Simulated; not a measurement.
# Cr: structure and electronic properties

Aim: for Cr, find the equilibrium cell, see whether it has a gap, which orbitals make up the states near it and how charge is shared and compare with the cell as listed.

This is Cr in the hcp structure; at room conditions it is bcc.

Method: DFT PBE, scalar-relativistic, plane waves, PAW.

### Step 1. The structure to begin with

The structure is hexagonal, space group P6_3/mmc (No. 194). Conventional cell: a = 2.714 Å, b = 2.714 Å, c = 4.410 Å, α = 90.00°, β = 90.00°, γ = 120.00°. Cr (site symmetry -6m2) has 12 Cr at 2.71 Å as nearest neighbours.

As a file:

```
CELL_PARAMETERS angstrom
2.71400 0.00000 0.00000
-1.35700 2.35039 0.00000
0.00000 0.00000 4.41000
ATOMIC_POSITIONS crystal
Cr 0.33333 0.66667 0.25000
Cr 0.66667 0.33333 0.75000
```

Source of the structure: the Crystallography Open Database.

### Step 2. Probe: one point at the start

File input.yaml:

```yaml
crystal:
  lattice:
    - [2.714, 0.0, 0.0]
    - [-1.357, 2.3503929459, 0.0]
    - [0.0, 0.0, 4.41]
  atoms:
    - { symbol: Cr, position: [0.3333333333, 0.6666666667, 0.25], spin: 3.0 }
    - { symbol: Cr, position: [0.6666666667, 0.3333333333, 0.75], spin: 3.0 }
basis:
  ecutwfc: 420
kpoints:
  mp_grid: { grid: [9, 9, 4] }
hamiltonian:
  xc: pbe
scf:
  occupations: { method: gaussian, width: 0.1 }
  lower_state_search: "off"
output:
  forces: true
  stress: true
  eigenvalues: true
  populations: true
magnetization:
  spin_polarized: true
```

On the command line:

```console
$ dft run input.yaml --threads 1 --pin off --max-ram 2560MiB --backend cpu --events-out ev --progress --plain --runs-dir out
```

Log, cut to the lines that bear on the results:

```text
Warning: RAYON_NUM_THREADS=1 ignored (pool sized by the plan → 1); use --threads N
[...]
Pseudopotentials: kind: paw
Pseudopotential: Cr, paw, valence charge 14, recommended cutoff 420 eV (normal), Cr.paw
Functional definition: PBE
[...]
Crystal: 2 atoms, lattice volume = 28.131 Å³
Basis set: ecut = 420 eV, 549 PW (Γ), exchange–correlation on 40×40×60 points (8 copies of the dense FFT grid, shifted against one another)
Bands: 21, of which v1, the nominal top of the filled ones, is band 14 counted from 1 (13 counted from 0)
Symmetry: 24 space group operations
Space group: P63/mmc (ITA 194), of the structure as read, at distance tolerance 3.0e-5 Å
Magnetic group: BNS 194.263 (UNI 1493), of the structure as read, at distance tolerance 3.0e-5 Å
k-points: 36 of 324
[...]
Starting moments: Σ|m| = 6 μB on 2 of 2 sites
[...]
SCF iter   1: F=—  HF=-6756.435066 eV  |F-HF|=—  |Δ(HF+E_count)|=         —  Δρ=1.93e-1 (↑1.93e-1 ↓5.39e-2)  dr2=1.13e1  dr2_m=2.28e0  M=3.457 μB ∫|m|=3.458 μB  β_m=0.30  ethr=3.10e-3  ⟨swp⟩=4.0  Hψ=5267  notcnv=0
[...]
spin-set hold released at iteration 2 (the charge has settled, or the pull on large starting moments outlasts its swing): the magnetisation degrees of freedom join the quasi-Newton model from the next iteration; the mixer history was flushed
[...]
SCF iter  15: F=-6754.156187 eV  HF=-6754.156187 eV  |F-HF|=2.48e-9  |Δ(HF+E_count)|=   3.27e-8  Δρ=3.21e-6 (↑3.21e-6 ↓2.33e-6)  dr2=3.41e-9  dr2_m=9.11e-10  M=1.645 μB ∫|m|=1.647 μB  ethr=2.15e-10  ⟨swp⟩=1.4  Hψ=4355  notcnv=0
[...]
SCF converged after 15 iterations
Magnetization: 1.6452 μB (14.8226 up, 13.1774 down)
Absolute magnetization: 1.6468 μB (∫|ρ↑−ρ↓|)
Spin contamination: 0.0045 ħ² per cell (⟨S²⟩ above its minimum at these occupations)
Per-site moments (μB) at R_I (Å): [(0.7557850508340238, 1.1158327308725133), (0.7557850508340238, 1.1158327308725133)]
Free energy (F): -6754.156187 eV
[...]
E sigma→0 (E₀):  -6754.146686 eV
Entropy (-TS):   -0.019000 eV (-9.500 meV/atom)
Fermi energy:    15.254224 eV
[...]
--- Forces (eV/Å), atoms counted from 1 ---
  atom   1  Cr    -0.00000000    -0.00000000     0.00000000
  atom   2  Cr    -0.00000000     0.00000000     0.00000000
[...]
--- Stress (GPa, compression-positive) ---
      -27.984328       0.000000       0.000000
        0.000000     -27.984328       0.000000
        0.000000       0.000000     -21.221375
  P = ⅓ Tr σ = -25.7300 GPa (-257.300 kbar)
--- Band table (eV; the first three rows and the last of 72) ---
  k-point 0 ↑: bands = ["-56.6503", "-56.5622", "-28.1205", "-27.7890", "-27.7890", "-27.7225", "-27.7225", "-27.6321", "8.0901", "11.6852", "14.6038", "14.6038", "14.6588", "14.9726", "14.9726", "15.4378", "15.4378", "15.6471", "16.6803", "16.6803", "22.5498"]
[...]
--- Löwdin populations: 2 sites ---
  site symbol       q [e]    m [muB]
     0     Cr     13.9059     0.8179
     1     Cr     13.9059     0.8179
  spilling = 0.006724 (of n_electrons = 28.000000)
```

Run time: 4.4 s. Hardware: 1 thread of Arm Neoverse V1, shared host; peak memory 0.29 GiB.

Per atom:

```
atom  moment in the atom's sphere (μB)  Löwdin electrons
 Cr1                              0.76             13.91
 Cr2                              0.76             13.91
```

The Löwdin counts miss 0.19 of the 28 electrons, which the atomic orbitals do not span, so they are no charges.

Read-out: pressure -25.7 GPa, largest force 0.00 eV/Å, gap on this mesh none (metal). With stress or forces this large, a rough relaxation on a coarse mesh goes ahead of the careful one.

### Step 3. Rough relaxation on the coarse mesh

File input.yaml:

```yaml
crystal:
  lattice:
    - [2.714, 0.0, 0.0]
    - [-1.357, 2.3503929459, 0.0]
    - [0.0, 0.0, 4.41]
  atoms:
    - { symbol: Cr, position: [0.3333333333, 0.6666666667, 0.25], spin: 0.83 }
    - { symbol: Cr, position: [0.6666666667, 0.3333333333, 0.75], spin: 0.83 }
basis:
  ecutwfc: 420
kpoints:
  mp_grid: { grid: [9, 9, 4] }
hamiltonian:
  xc: pbe
scf:
  occupations: { method: gaussian, width: 0.1 }
output:
  forces: true
  stress: true
  eigenvalues: true
  populations: true
magnetization:
  spin_polarized: true
relax:
  adjacent_minimum: "off"
  f_tol: 0.05
  max_steps: 80
  cell: { stress_tol: 0.5 }
```

On the command line:

```console
$ dft run input.yaml --threads 1 --pin off --max-ram 2560MiB --backend cpu --events-out ev --progress --plain --runs-dir out
```

Log:

```text
Warning: RAYON_NUM_THREADS=1 ignored (pool sized by the plan → 1); use --threads N
Engine: dft, aarch64-unknown-linux-gnu
[... 3 set-up lines as earlier in the session ...]
  parameter kappa = 0.804
  parameter beta = 0.06672455060314922
  exchange = pbe_x(kappa = kappa, mu = beta*pi^2/3)
  correlation = pbe_c(beta = beta)
Crystal: 2 atoms, lattice volume = 28.131 Å³
Basis set: ecut = 420 eV, 549 PW (Γ), exchange–correlation on 40×40×60 points (8 copies of the dense FFT grid, shifted against one another)
Bands: 19, of which v1, the nominal top of the filled ones, is band 14 counted from 1 (13 counted from 0)
[... 2 set-up lines as earlier in the session ...]
Magnetic group: BNS 194.263 (UNI 1493), of the structure as read, at distance tolerance 3.0e-5 Å
k-points: 36 of 324
Non-local potential: Cr, projectors of the file, l = 0: 3, l = 1: 2, l = 2: 3, l = 3: 1
PAW form: soft (Blöchl's): semilocal exchange-correlation on the pseudo side does not see the compensation charge
PAW one-centre angular grid: Cr, 590 points (default); XC on 64 Gauss nodes
Initial density: superposition of atomic densities (chi_scale 0.1, normalization cell)
Starting moments: Σ|m| = 1.66 μB on 2 of 2 sites
Initial wavefunctions: pseudopotential atomic-orbital guess
Functional: x = pbe(κ = 0.804, μ = 0.2195149727645171), c = pbe(β = 0.06672455060314922)
SCF iter   1: F=—  HF=-6757.258706 eV  |F-HF|=—  |Δ(HF+E_count)|=         —  Δρ=1.18e-1 (↑1.18e-1 ↓9.93e-2)  dr2=1.18e1  dr2_m=3.23e-2  M=1.429 μB ∫|m|=1.429 μB  β_m=0.30  ethr=3.10e-3  ⟨swp⟩=3.5  Hψ=4758  notcnv=0
Mixer restart at iter 1: flushing history
preconditioner: auto → none  [metal: Δε(μ)=0.030 eV  Ē_g=4.001 eV  σ=0.100 eV  W_gap=0.16  n_scr=8 (ndim 8)  ℏωp=24.3 eV  f_vac=0.000  D(μ)=2.99/eV (n_scr^D=36)  sad-step TF]
SCF iter   2: F=—  HF=-6754.960344 eV  |F-HF|=—  |Δ(HF+E_count)|=    2.30e0  Δρ=5.57e-2 (↑5.57e-2 ↓5.22e-2)  dr2=3.20e0  dr2_m=3.79e-3  M=1.475 μB ∫|m|=1.475 μB  β_m=0.43  ethr=3.10e-3  ⟨swp⟩=2.0  Hψ=3139  notcnv=0  defer=30
SCF iter   3: F=—  HF=-6754.173792 eV  |F-HF|=—  |Δ(HF+E_count)|=   7.87e-1  Δρ=1.42e-2 (↑1.42e-2 ↓1.19e-2)  dr2=6.47e-2  dr2_m=3.63e-3  M=1.505 μB ∫|m|=1.505 μB  β_m=0.63  ethr=3.10e-3  ⟨swp⟩=2.7  Hψ=2851  notcnv=0  defer=27
SCF iter   4: F=—  HF=-6754.153832 eV  |F-HF|=—  |Δ(HF+E_count)|=         —  Δρ=3.62e-3 (↑3.31e-3 ↓3.62e-3)  dr2=3.84e-4  dr2_m=2.94e-3  M=1.560 μB ∫|m|=1.560 μB  β_m=0.63  ethr=2.31e-4  ⟨swp⟩=2.1  Hψ=3119  notcnv=0  defer=18
Mixer restart at iter 4: flushing history
SCF iter   5: F=—  HF=-6754.155805 eV  |F-HF|=—  |Δ(HF+E_count)|=   1.97e-3  Δρ=4.63e-3 (↑4.63e-3 ↓1.85e-3)  dr2=1.91e-3  dr2_m=2.56e-3  M=1.599 μB ∫|m|=1.600 μB  β_m=0.82  ethr=1.37e-6  ⟨swp⟩=2.1  Hψ=2450  notcnv=0  defer=18
SCF iter   6: F=—  HF=-6754.156617 eV  |F-HF|=—  |Δ(HF+E_count)|=   8.12e-4  Δρ=2.25e-3 (↑4.99e-4 ↓2.25e-3)  dr2=1.36e-3  dr2_m=2.75e-4  M=1.601 μB ∫|m|=1.602 μB  β_m=0.82  ethr=1.37e-6  ⟨swp⟩=2.2  Hψ=2730  notcnv=0  defer=18
SCF iter   7: F=—  HF=-6754.156146 eV  |F-HF|=—  |Δ(HF+E_count)|=   4.71e-4  Δρ=4.60e-4 (↑1.39e-4 ↓4.60e-4)  dr2=3.49e-5  dr2_m=1.85e-5  M=1.636 μB ∫|m|=1.638 μB  β_m=0.91  ethr=1.37e-6  ⟨swp⟩=2.0  Hψ=2408  notcnv=0  defer=18
SCF iter   8: F=—  HF=-6754.156187 eV  |F-HF|=—  |Δ(HF+E_count)|=   4.09e-5  Δρ=9.30e-5 (↑3.28e-5 ↓9.30e-5)  dr2=2.18e-6  dr2_m=4.12e-7  M=1.643 μB ∫|m|=1.645 μB  β_m=0.91  ethr=1.25e-7  ⟨swp⟩=1.6  Hψ=1632  notcnv=0  defer=18
SCF iter   9: F=—  HF=-6754.156187 eV  |F-HF|=—  |Δ(HF+E_count)|=   5.31e-7  Δρ=5.49e-6 (↑5.49e-6 ↓4.19e-6)  dr2=3.52e-9  dr2_m=4.95e-9  M=1.645 μB ∫|m|=1.647 μB  β_m=0.94  ethr=7.77e-9  ⟨swp⟩=2.5  Hψ=2324  notcnv=0  defer=18
SCF iter  10: F=-6754.156187 eV  HF=-6754.156187 eV  |F-HF|=1.36e-10  |Δ(HF+E_count)|=   2.44e-9  Δρ=8.68e-7 (↑8.68e-7 ↓6.44e-7)  dr2=1.27e-10  dr2_m=1.14e-10  M=1.645 μB ∫|m|=1.647 μB  ethr=1.26e-11  ⟨swp⟩=1.9  Hψ=4179  notcnv=0
the search or the solves at the SCF's close seem to have found levels that the self-consistency loop had missed (the run counts 1). By its estimate they hold under 1e-12 electrons; where the run keeps them, the occupations were computed again with them
SCF 1 converged in 10 iterations: F = -6754.156187 eV  dr2 = 1.27e-10
relax step   1: F+E_penalty+E_count = -6754.15618667 eV  Δ(F+E_penalty+E_count) = +0.000e0 eV  max|allowed force component| = 3.238e-17 eV/Å  Δτ_max = 0.0000 Å  P = -25.731 GPa  Ω = 28.131 Å³  (10 SCF iters, dr2 threshold 1.00e-7 eV, accepted)
[... 27 lines left out ...]
relax step   2: F+E_penalty+E_count = -6754.56831559 eV  Δ(F+E_penalty+E_count) = -4.121e-1 eV  max|allowed force component| = 6.476e-17 eV/Å  Δτ_max = 0.0000 Å  P = -7.481 GPa  Ω = 24.618 Å³  energy of the carried Pulay correction = +1.491e-3 eV  (15 SCF iters, dr2 threshold 2.00e-7 eV, accepted)
[... 18 lines left out ...]
relax step   3: F+E_penalty+E_count = -6754.62529694 eV  Δ(F+E_penalty+E_count) = -5.698e-2 eV  max|allowed force component| = 3.701e-17 eV/Å  Δτ_max = 0.0000 Å  P = +11.463 GPa  Ω = 22.754 Å³  energy of the carried Pulay correction = +2.394e-3 eV  (10 SCF iters, dr2 threshold 2.00e-7 eV, accepted)
[... 14 lines left out ...]
relax step   4: F+E_penalty+E_count = -6754.65766618 eV  Δ(F+E_penalty+E_count) = -3.237e-2 eV  max|allowed force component| = 1.388e-17 eV/Å  Δτ_max = 0.0000 Å  P = +0.644 GPa  Ω = 23.722 Å³  energy of the carried Pulay correction = +1.931e-3 eV  (8 SCF iters, dr2 threshold 2.00e-7 eV, accepted)
[... 14 lines left out ...]
relax step   5: F+E_penalty+E_count = -6754.66112172 eV  Δ(F+E_penalty+E_count) = -3.456e-3 eV  max|allowed force component| = 1.966e-17 eV/Å  Δτ_max = 0.0000 Å  P = -0.008 GPa  Ω = 23.808 Å³  energy of the carried Pulay correction = +1.898e-3 eV  (7 SCF iters, dr2 threshold 2.00e-7 eV, accepted)
[... 14 lines left out ...]
relax step   6: F+E_penalty+E_count = -6754.65914877 eV  Δ(F+E_penalty+E_count) = +1.973e-3 eV  max|allowed force component| = 8.095e-18 eV/Å  Δτ_max = 0.0000 Å  P = +0.045 GPa  Ω = 23.808 Å³  stress off target by 3.09e-1 GPa  SCF on the basis re-selected at this cell (its energy is not comparable with the rows above)  (8 SCF iters)
basis re-selected at this cell: Δ(F+E_penalty+E_count) = +1.973e-3 eV, ΔP = +0.053 GPa vs the last step (what re-selecting the basis moved, of the pressure what is left beyond the Pulay correction that the steps carried, after the strain that the cell walked since its last selection, with what the two solves' SCF thresholds leave and, on support functions, any second-order correction that the steps lacked; it is no measure of the basis error at this ecutwfc). The dense FFT grid was sized anew with the basis: this SCF ran on 18×18×30 points, the steps before it on 20×20×30, so part of this shift can come from that change (see relax.cell in the input reference). This SCF's stress stands 3.09e-1 GPa from its target on what of the cell is left free (relax.cell.stress_tol is 5.00e-1 GPa) and its largest allowed force component is 8.10e-18 eV/Å (relax.f_tol is 5.00e-2 eV/Å): within both
SCF converged after 8 iterations
Magnetization: 0.0000 μB (14.0000 up, 14.0000 down)
Absolute magnetization: 0.0000 μB (∫|ρ↑−ρ↓|, with the PAW one-centre terms)
Spin contamination: 0.0000 ħ² per cell (⟨S²⟩ above its minimum at these occupations)
Per-site moments (μB) at R_I (Å): [(6.303895201189124e-9, 1.0263124629196483), (6.303895115457832e-9, 1.0263124629196483)]
Free energy (F): -6754.659149 eV
Harris-Foulkes:  -6754.659149 eV  (|F-HF|=3.64e-12)
Internal energy: -6754.641717 eV  (E = F + TS)
E sigma→0 (E₀):  -6754.650433 eV
Entropy (-TS):   -0.017431 eV (-8.716 meV/atom)
Fermi energy:    18.618221 eV
--- Per-component energies (eV) ---
  E_band       = -302.762201
  E_kinetic    = 686.950323
  E_local      = -2416.544979  (includes V_loc(G=0)·N_el)
  E_nonlocal   = 158.231473
  E_hartree    = 1052.684841
  E_xc         = -279.881560
  E_vxc        = -357.079871  (∫ρ·V_xc dr)
  E_paw        = -2390.335178  (= ΣΔE_a)
  E_vpaw       = -479.689461  (= ΣTr[D̂ρ^β])
  E_aug_tail   = 0.000741  (compensation charges beyond the density's cutoff)
  E_ewald      = -3565.747378
  E_smearing   = -0.017431  (= −TS)
  E_closure    = 0.000000  (closes the sum)
  Σ components = -6754.659149   (vs F -6754.659149, Δ=0.00e0)
--- Forces (eV/Å), atoms counted from 1 ---
  atom   1  Cr    -0.00000000     0.00000000    -0.00000000
  atom   2  Cr    -0.00000000    -0.00000000     0.00000000
  max |Σ_I F_I| component: 1.16e-17 eV/Å
--- Stress (GPa, compression-positive) ---
        0.222547       0.000000      -0.000000
        0.000000       0.222547      -0.000000
       -0.000000      -0.000000      -0.308698
  P = ⅓ Tr σ = 0.0455 GPa (0.455 kbar)
--- Band table (eV; the first three rows and the last of 72) ---
  k-point 0 ↑: bands = ["-52.9455", "-52.8248", "-24.6017", "-23.9254", "-23.7626", "-23.7626", "-23.6976", "-23.6976", "11.0002", "14.5309", "17.4144", "18.2668", "18.2668", "18.3485", "18.6027", "18.6027", "19.6844", "19.6844", "20.8161"]
  k-point 1 ↑: bands = ["-52.9279", "-52.8426", "-24.5051", "-24.0270", "-23.7531", "-23.7531", "-23.7071", "-23.7071", "11.5464", "14.2287", "17.2491", "17.4952", "18.2325", "18.2325", "18.4843", "18.4843", "19.9440", "19.9440", "20.7333"]
  k-point 2 ↑: bands = ["-52.8854", "-52.8854", "-24.2685", "-24.2685", "-23.7301", "-23.7301", "-23.7301", "-23.7301", "12.9477", "12.9477", "17.0067", "17.0067", "18.2902", "18.2902", "18.2902", "18.2902", "20.4186", "20.4186", "20.4186"]
  k-point 35 ↓: bands = ["-52.7037", "-52.7037", "-24.4131", "-24.4131", "-24.3107", "-24.3107", "-24.0161", "-24.0161", "16.3468", "16.3468", "16.3823", "16.3823", "17.4660", "17.4660", "18.9720", "18.9720", "20.8438", "20.8438", "26.8702"]
--- Relaxed structure (5 steps of the walk, 5 accepted, 1 SCFs on fresh bases) ---
  F+E_penalty+E_count = -6754.65914877 eV   max|allowed force component| = 8.095e-18 eV/Å   (the final SCF, on the basis selected at the relaxed cell)
  cell:  # Å, volume = 23.8077 Å³
    - [2.488030213138541, 0.0, 0.0]
    - [-1.2440151065692704, 2.1546973699611875, 0.0]
    - [0.0, 0.0, 4.440952355809484]
  atoms:
    - { symbol: Cr, position: [0.33333333333333326, 0.6666666666666665, 0.25] }
    - { symbol: Cr, position: [0.6666666666666666, 0.33333333333333326, 0.75] }
--- Löwdin populations: 2 sites ---
  site symbol       q [e]    m [muB]
     0     Cr     13.9138     0.0000
     1     Cr     13.9138     0.0000
  spilling = 0.006158 (of n_electrons = 28.000000)
```

Run time: 18 s. Hardware: 1 thread of Arm Neoverse V1, shared host; peak memory 0.3 GiB.

Relaxation path:

| step | energy from step 1 (eV/cell) | largest force component (eV/Å) | pressure (GPa) | volume (Å³) |
| --- | --- | --- | --- | --- |
| 1 | 0.0000 | 0.0000 | -25.73 | 28.13 |
| 2 | -0.4121 | 0.0000 | -7.48 | 24.62 |
| 3 | -0.4691 | 0.0000 | 11.46 | 22.75 |
| 4 | -0.5015 | 0.0000 | 0.64 | 23.72 |
| 5 | -0.5049 | 0.0000 | -0.01 | 23.81 |
| 6 | -0.5030 | 0.0000 | 0.05 | 23.81 |

Step 1 is the start. Step 6 repeats the geometry before it on a plane-wave basis chosen anew for that cell, so its energy need not be comparable with the rows above.

|  | before | after | change |
| --- | --- | --- | --- |
| a (Å) | 2.714 | 2.488 | -8.3 % |
| b (Å) | 2.714 | 2.488 | -8.3 % |
| c (Å) | 4.410 | 4.441 | +0.7 % |
| volume (Å³/atom) | 14.07 | 11.90 | -15.4 % |
| shortest distance (Å) | 2.705 | 2.488 | -8.0 % |
| space group (0.01 Å) | P6_3/mmc | P6_3/mmc | same |

The run keeps the 24 symmetry operations of the start, so it could not have lowered the symmetry.

Site by site:

```
atom  Löwdin electrons
 Cr1             13.91
 Cr2             13.91
```

The Löwdin counts miss 0.17 of the 28 electrons, which the atomic orbitals do not span, so they are no charges.

### Step 4. Full relaxation

File input.yaml:

```yaml
crystal:
  lattice:
    - [2.4880302131, 0.0, 0.0]
    - [-1.2440151066, 2.15469737, 0.0]
    - [0.0, 0.0, 4.4409523558]
  atoms:
    - { symbol: Cr, position: [0.3333333333, 0.6666666667, 0.25] }
    - { symbol: Cr, position: [0.6666666667, 0.3333333333, 0.75] }
basis:
  ecutwfc: 420
kpoints:
  mp_grid: { grid: [21, 21, 10] }
hamiltonian:
  xc: pbe
scf:
  occupations: { method: gaussian, width: 0.1 }
output:
  forces: true
  stress: true
  eigenvalues: true
relax:
  adjacent_minimum: "off"
  f_tol: 0.005
  max_steps: 80
  cell: { stress_tol: 0.05 }
```

On the command line:

```console
$ dft run input.yaml --threads 1 --pin off --max-ram 2560MiB --backend cpu --events-out ev --progress --plain --runs-dir out
```

Log, cut to the lines that bear on the results:

```text
Warning: RAYON_NUM_THREADS=1 ignored (pool sized by the plan → 1); use --threads N
[...]
[... 3 set-up lines as earlier in the session ...]
[...]
Crystal: 2 atoms, lattice volume = 23.808 Å³
Basis set: ecut = 420 eV, 477 PW (Γ), exchange–correlation on 36×36×60 points (8 copies of the dense FFT grid, shifted against one another)
Bands: 18, of which v1, the nominal top of the filled ones, is band 14 counted from 1 (13 counted from 0)
[... 1 set-up line as earlier in the session ...]
Space group: P63/mmc (ITA 194), of the structure as read, at distance tolerance 2.9e-5 Å
k-points: 288 of 4410
[...]
SCF iter   1: F=—  HF=-6754.669616 eV  |F-HF|=—  |Δ(HF+E_count)|=         —  Δρ=7.89e-3  dr2=1.22e-2  ethr=1.77e-3  ⟨swp⟩=3.7  Hψ=18376  notcnv=0
[...]
--- Stress (GPa, compression-positive) ---
        0.020217       0.000000       0.000000
        0.000000       0.020217      -0.000000
        0.000000      -0.000000       0.015403
  P = ⅓ Tr σ = 0.0186 GPa (0.186 kbar)
--- Band table (eV; the first three rows and the last of 288) ---
  k-point 0: bands = ["-52.9766", "-52.8588", "-24.6250", "-23.9595", "-23.7893", "-23.7893", "-23.7263", "-23.7263", "10.9851", "14.5068", "17.3587", "18.2420", "18.2420", "18.2844", "18.5705", "18.5705", "19.6785", "19.6785"]
[...]
--- Relaxed structure (3 steps of the walk, 3 accepted, 1 SCFs on fresh bases) ---
  F+E_penalty+E_count = -6754.66765188 eV   max|allowed force component| = 1.850e-17 eV/Å   (the final SCF, on the basis selected at the relaxed cell)
  cell:  # Å, volume = 23.8286 Å³
    - [2.4849820545745396, 2.8832116065484502e-11, 0.0]
    - [-1.2424910273122391, 2.1520575871955834, 0.0]
    - [0.0, 0.0, 4.455765023069508]
  atoms:
    - { symbol: Cr, position: [0.3333333333333333, 0.6666666666666666, 0.25] }
    - { symbol: Cr, position: [0.6666666666666665, 0.33333333333333326, 0.7500000000000001] }
```

It took 28 s on 1 thread of Arm Neoverse V1, shared host; peak memory 0.4 GiB.

The steps of the relaxation:

| step | E - E(step 1) (eV/cell) | largest force component (eV/Å) | pressure (GPa) | volume (Å³) |
| --- | --- | --- | --- | --- |
| 1 | 0.0000 | 0.0000 | 0.14 | 23.81 |
| 2 | -0.0003 | 0.0000 | -0.09 | 23.84 |
| 3 | -0.0003 | 0.0000 | 0.02 | 23.83 |
| 4 | -0.0003 | 0.0000 | 0.02 | 23.83 |

Step 1 is the start. Step 4 repeats the geometry before it on a plane-wave basis chosen anew for that cell, so its energy need not be comparable with the rows above.

|  | before | after | change |
| --- | --- | --- | --- |
| a (Å) | 2.488 | 2.485 | -0.1 % |
| b (Å) | 2.488 | 2.485 | -0.1 % |
| c (Å) | 4.441 | 4.456 | +0.3 % |
| volume (Å³/atom) | 11.90 | 11.91 | +0.1 % |
| shortest distance (Å) | 2.488 | 2.485 | -0.1 % |
| space group (0.01 Å) | P6_3/mmc | P6_3/mmc | same |

The run keeps the 24 symmetry operations of the start, so it could not have lowered the symmetry.

[end of part 1 of 2]
